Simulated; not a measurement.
# Te2Mo: tests of the settings, part 2 of 2

The task, for Te2Mo: sweep the occupation rule and width.

DFT r2SCAN, scalar-relativistic, plane waves, PAW. Earlier steps stand in the parts before.

### 11 Occupation rule and width: cold 0.01 eV

input.yaml reads:

```yaml
crystal:
  lattice:
    - [6.3616090156, 0.0, 0.0]
    - [0.0, 3.48040306, 0.0]
    - [-0.0857412231, 0.0, 36.1758904685]
  atoms:
    - { symbol: Te, position: [0.07915213, 0.75, 0.44347268] }
    - { symbol: Te, position: [0.92084787, 0.25, 0.55652732] }
    - { symbol: Te, position: [0.5707489, 0.25, 0.45929642] }
    - { symbol: Te, position: [0.4292511, 0.75, 0.54070358] }
    - { symbol: Mo, position: [0.81865244, 0.75, 0.50253463] }
    - { symbol: Mo, position: [0.18134756, 0.25, 0.49746537] }
basis:
  ecutwfc: 500
kpoints:
  mp_grid: { grid: [6, 10, 1] }
hamiltonian:
  xc: r2scan
scf:
  occupations: { method: cold, width: 0.01 }
output:
  forces: true
  stress: true
  eigenvalues: true
```

Command:

```console
$ dft run input.yaml --threads 1 --pin off --max-ram 2560MiB --backend cpu --events-out ev --progress --plain --runs-dir out
```

The program printed, cut to the lines that bear on the results:

```text
Warning: RAYON_NUM_THREADS=1 ignored (pool sized by the plan → 1); use --threads N
[...]
Pseudopotentials: kind: paw
Pseudopotential: Te, paw, valence charge 16, recommended cutoff 500 eV (meta_gga), Te.paw
Pseudopotential: Mo, paw, valence charge 14, recommended cutoff 500 eV (meta_gga), Mo.paw
Functional definition: r2SCAN
[...]
Crystal: 6 atoms, lattice volume = 800.969 Å³
Basis set: ecut = 500 eV, 20359 PW (Γ), exchange–correlation on 192×108×1080 points (64 copies of the dense FFT grid, shifted against one another)
Bands: 56, of which v1, the nominal top of the filled ones, is band 46 counted from 1 (45 counted from 0)
Symmetry: 4 space group operations
Space group: P21/m (ITA 11), of the structure as read, at distance tolerance 9.3e-5 Å
k-points: 24 of 60
[...]
SCF converged after 8 iterations
Stability not checked: this state was not tested for a lower state beside it, because cold or Methfessel-Paxton smearing, or corrected tetrahedra, fill the levels in a way that the test cannot read (fill_not_monotonic; see scf.lower_state_search)
Free energy (F): -37916.121076 eV
[...]
E sigma→0 (E₀):  -37916.121025 eV
Entropy (-TS):   -0.000155 eV (-0.026 meV/atom)
Fermi energy:    -1.458062 eV
[...]
--- Forces (eV/Å), atoms counted from 1 ---
  atom   1  Te     0.00127590     0.00000000    -0.00727636
  atom   2  Te    -0.00127590     0.00000000     0.00727636
  atom   3  Te    -0.02169307     0.00000000    -0.01470684
  atom   4  Te     0.02169307     0.00000000     0.01470684
  atom   5  Mo     0.08889988     0.00000000     0.09026504
  atom   6  Mo    -0.08889988     0.00000000    -0.09026504
[...]
--- Stress (GPa, compression-positive) ---
       -0.069776       0.000000       0.015017
        0.000000       0.017952       0.000000
        0.015016       0.000000       0.017923
  P = ⅓ Tr σ = -0.0113 GPa (-0.113 kbar)
--- Band table (eV; the first three rows and the last of 24) ---
[...]
```

Run time: 78 s. Hardware: 1 thread of Intel Xeon 6975P-C (Granite Rapids), shared host; peak memory 2.2 GiB.

Result: -6319.3535 eV/atom at zero smearing, pressure -0.01 GPa, largest force 0.127 eV/Å and no gap on the mesh.

### 12 Occupation rule and width set to cold 0.02 eV

input.yaml, as its differences from that of step 11:

```diff
@@ -19,3 +19,3 @@
 scf:
-  occupations: { method: cold, width: 0.01 }
+  occupations: { method: cold, width: 0.02 }
 output:
```

Command:

```console
$ dft run input.yaml --threads 1 --pin off --max-ram 2560MiB --backend cpu --events-out ev --progress --plain --runs-dir out
```

The program printed, cut to the lines that bear on the results:

```text
[...]
SCF converged after 8 iterations
Stability not checked: this state was not tested for a lower state beside it, because cold or Methfessel-Paxton smearing, or corrected tetrahedra, fill the levels in a way that the test cannot read (fill_not_monotonic; see scf.lower_state_search)
Free energy (F): -37916.121229 eV
[...]
E sigma→0 (E₀):  -37916.121159 eV
Entropy (-TS):   -0.000209 eV (-0.035 meV/atom)
Fermi energy:    -1.460431 eV
[...]
--- Forces (eV/Å), atoms counted from 1 ---
  atom   1  Te     0.00029661     0.00000000    -0.00715182
  atom   2  Te    -0.00029661     0.00000000     0.00715182
  atom   3  Te    -0.01713617     0.00000000    -0.00957117
  atom   4  Te     0.01713617     0.00000000     0.00957117
  atom   5  Mo     0.07810919     0.00000000     0.08168420
  atom   6  Mo    -0.07810919     0.00000000    -0.08168420
[...]
--- Stress (GPa, compression-positive) ---
       -0.067399       0.000000       0.012739
        0.000000       0.021329       0.000000
        0.012739       0.000000       0.014504
  P = ⅓ Tr σ = -0.0105 GPa (-0.105 kbar)
--- Band table (eV; the first three rows and the last of 24) ---
[...]
```

Run time: 73 s. Hardware: 1 thread of Intel Xeon 6975P-C (Granite Rapids), shared host; peak memory 2.2 GiB.

This run gives -6319.3535 eV/atom at zero smearing, pressure -0.01 GPa, largest force 0.113 eV/Å and no gap on the mesh.

### 13 Occupation rule and width set to cold 0.05 eV

input.yaml, as its differences from that of step 12:

```diff
@@ -19,3 +19,3 @@
 scf:
-  occupations: { method: cold, width: 0.02 }
+  occupations: { method: cold, width: 0.05 }
 output:
```

Command:

```console
$ dft run input.yaml --threads 1 --pin off --max-ram 2560MiB --backend cpu --events-out ev --progress --plain --runs-dir out
```

The program printed, cut to the lines that bear on the results:

```text
Warning: RAYON_NUM_THREADS=1 ignored (pool sized by the plan → 1); use --threads N
[...]
Pseudopotentials: kind: paw
Pseudopotential: Te, paw, valence charge 16, recommended cutoff 500 eV (meta_gga), Te.paw
Pseudopotential: Mo, paw, valence charge 14, recommended cutoff 500 eV (meta_gga), Mo.paw
Functional definition: r2SCAN
[...]
Crystal: 6 atoms, lattice volume = 800.969 Å³
Basis set: ecut = 500 eV, 20359 PW (Γ), exchange–correlation on 192×108×1080 points (64 copies of the dense FFT grid, shifted against one another)
Bands: 56, of which v1, the nominal top of the filled ones, is band 46 counted from 1 (45 counted from 0)
Symmetry: 4 space group operations
Space group: P21/m (ITA 11), of the structure as read, at distance tolerance 9.3e-5 Å
k-points: 24 of 60
[...]
SCF converged after 8 iterations
Stability not checked: this state was not tested for a lower state beside it, because cold or Methfessel-Paxton smearing, or corrected tetrahedra, fill the levels in a way that the test cannot read (fill_not_monotonic; see scf.lower_state_search)
Free energy (F): -37916.121617 eV
[...]
E sigma→0 (E₀):  -37916.121267 eV
Entropy (-TS):   -0.001050 eV (-0.175 meV/atom)
Fermi energy:    -1.461920 eV
[...]
--- Forces (eV/Å), atoms counted from 1 ---
  atom   1  Te     0.00217479     0.00000000    -0.00678479
  atom   2  Te    -0.00217479     0.00000000     0.00678479
  atom   3  Te    -0.01632119     0.00000000    -0.00861403
  atom   4  Te     0.01632119     0.00000000     0.00861403
  atom   5  Mo     0.06922212     0.00000000     0.06988578
  atom   6  Mo    -0.06922212     0.00000000    -0.06988578
[...]
--- Stress (GPa, compression-positive) ---
       -0.058906       0.000000       0.010401
        0.000000       0.014497       0.000000
        0.010402       0.000000       0.013169
  P = ⅓ Tr σ = -0.0104 GPa (-0.104 kbar)
--- Band table (eV; the first three rows and the last of 24) ---
[...]
```

Run time: 78 s. Hardware: 1 thread of Intel Xeon 6975P-C (Granite Rapids), shared host; peak memory 2.2 GiB.

This run gives -6319.3535 eV/atom at zero smearing, pressure -0.01 GPa, largest force 0.098 eV/Å and no gap on the mesh.

### 14 Occupation rule and width: tetrahedron

input.yaml, as its differences from that of step 13:

```diff
@@ -19,3 +19,3 @@
 scf:
-  occupations: { method: cold, width: 0.05 }
+  occupations: { method: tetrahedron }
 output:
```

Command:

```console
$ dft run input.yaml --threads 1 --pin off --max-ram 2560MiB --backend cpu --events-out ev --progress --plain --runs-dir out
```

The program printed, cut to the lines that bear on the results:

```text
Warning: output.forces, output.stress, relax.cell or npt_langevin: where a Kohn–Sham band that disperses or a degenerate level is filled in part under the method tetrahedron, the forces or the stress that this run publishes need not agree with its energy (scf.occupations.method in the [...]
Warning: RAYON_NUM_THREADS=1 ignored (pool sized by the plan → 1); use --threads N
band count auto-derived: 57 (N_el = 92.0; filled up to band 46; 56 by the electrons, moments and atoms)
[...]
Pseudopotentials: kind: paw
Pseudopotential: Te, paw, valence charge 16, recommended cutoff 500 eV (meta_gga), Te.paw
Pseudopotential: Mo, paw, valence charge 14, recommended cutoff 500 eV (meta_gga), Mo.paw
Functional definition: r2SCAN
[...]
Crystal: 6 atoms, lattice volume = 800.969 Å³
Basis set: ecut = 500 eV, 20359 PW (Γ), exchange–correlation on 192×108×1080 points (64 copies of the dense FFT grid, shifted against one another)
Bands: 57, of which v1, the nominal top of the filled ones, is band 46 counted from 1 (45 counted from 0)
[...]
SCF iter   9: F=-37916.123631 eV  HF=-37916.123630 eV  |F-HF|=2.46e-7  |Δ(HF+E_count)|=   1.55e-6  Δρ=3.27e-6  dr2=5.37e-8  dr2_τ=3.28e-9  ethr=1.09e-10  ⟨swp⟩=11.2  Hψ=7339  notcnv=0
[...]
SCF converged after 9 iterations
Stability not checked: this state was not tested for a lower state beside it, because cold or Methfessel-Paxton smearing, or corrected tetrahedra, fill the levels in a way that the test cannot read (fill_not_monotonic; see scf.lower_state_search)
Free energy (F): -37916.123631 eV
[...]
E sigma→0 (E₀):  -37916.123631 eV
Fermi energy:    -1.441261 eV
[...]
--- Forces (eV/Å), atoms counted from 1 ---
  atom   1  Te    -0.00720021     0.00000000    -0.00260905
  atom   2  Te     0.00720021     0.00000000     0.00260905
  atom   3  Te    -0.00111174     0.00000000     0.00679950
  atom   4  Te     0.00111174     0.00000000    -0.00679950
  atom   5  Mo     0.06631517     0.00000000     0.07955671
  atom   6  Mo    -0.06631517     0.00000000    -0.07955671
[...]
--- Stress (GPa, compression-positive) ---
       -0.086166       0.000000       0.008993
        0.000000       0.063359       0.000000
        0.008993       0.000000       0.001039
  P = ⅓ Tr σ = -0.0073 GPa (-0.073 kbar)
--- Band table (eV; the first three rows and the last of 24) ---
[...]
```

Run time: 81 s. Hardware: 1 thread of Intel Xeon 6975P-C (Granite Rapids), shared host; peak memory 2.2 GiB.

Result: -6319.3539 eV/atom at zero smearing, pressure -0.01 GPa, largest force 0.104 eV/Å and no gap on the mesh. The log warns that forces and stress under tetrahedra may miss the energy's slope.

### 15 Summary: the occupation rule and width

ΔE: energy per atom at zero smearing, less that of the base run (6×10×1 mesh through Γ, Gaussian smearing of 0.1 eV). Pressure is positive in compression.

| rule, width (eV) | ΔE (meV/atom) | ΔF, free energy (meV/atom) | pressure (GPa) | largest change of a force component (eV/Å) | SCF cycles | CPU time |
| --- | --- | --- | --- | --- | --- | --- |
| Gaussian 0.1 | 0.00 | 0.00 | -0.01 | 0.000 | 8 | 1.7 min |
| Gaussian 0.02 | 0.19 | 0.66 | -0.01 | 0.021 | 8 | 76 s |
| Gaussian 0.05 | 0.14 | 0.46 | -0.01 | 0.008 | 8 | 79 s |
| Fermi–Dirac 0.02 | 0.14 | 0.46 | -0.01 | 0.009 | 8 | 82 s |
| Fermi–Dirac 0.05 | -0.04 | -0.30 | -0.01 | 0.002 | 8 | 83 s |
| Fermi–Dirac 0.1 | 0.13 | -2.61 | -0.01 | 0.016 | 8 | 1.8 min |
| Methfessel–Paxton 0.02 | 0.20 | 0.72 | -0.01 | 0.028 | 8 | 77 s |
| Methfessel–Paxton 0.1 | 0.07 | 0.52 | -0.01 | 0.004 | 8 | 78 s |
| Methfessel–Paxton 0.5 | 0.48 | 4.13 | -0.02 | 0.035 | 8 | 1.7 min |
| cold 0.01 | 0.21 | 0.73 | -0.01 | 0.033 | 8 | 78 s |
| cold 0.02 | 0.19 | 0.70 | -0.01 | 0.024 | 8 | 73 s |
| cold 0.05 | 0.17 | 0.63 | -0.01 | 0.012 | 8 | 78 s |
| tetrahedron | -0.22 | 0.30 | -0.01 | 0.022 | 9 | 81 s |

Times: CPU seconds on a shared machine, a rough guide.

### 16 Results

This closing draws on all 2 parts.

```
                                       quantity                                   value
largest energy shift, occupation rule and width  0.48 meV/atom at Methfessel–Paxton 0.5
```

**Reading.** Smearing shifts the free energy by as much as 4.13 meV/atom (Methfessel–Paxton 0.5); extrapolating to zero width leaves 0.48 at most. For the widths that shift F most, the extrapolation takes out most of the shift. In a metal, forces and stress under tetrahedra need not match the slope of their energy. Spin-orbit coupling is left out for Te.
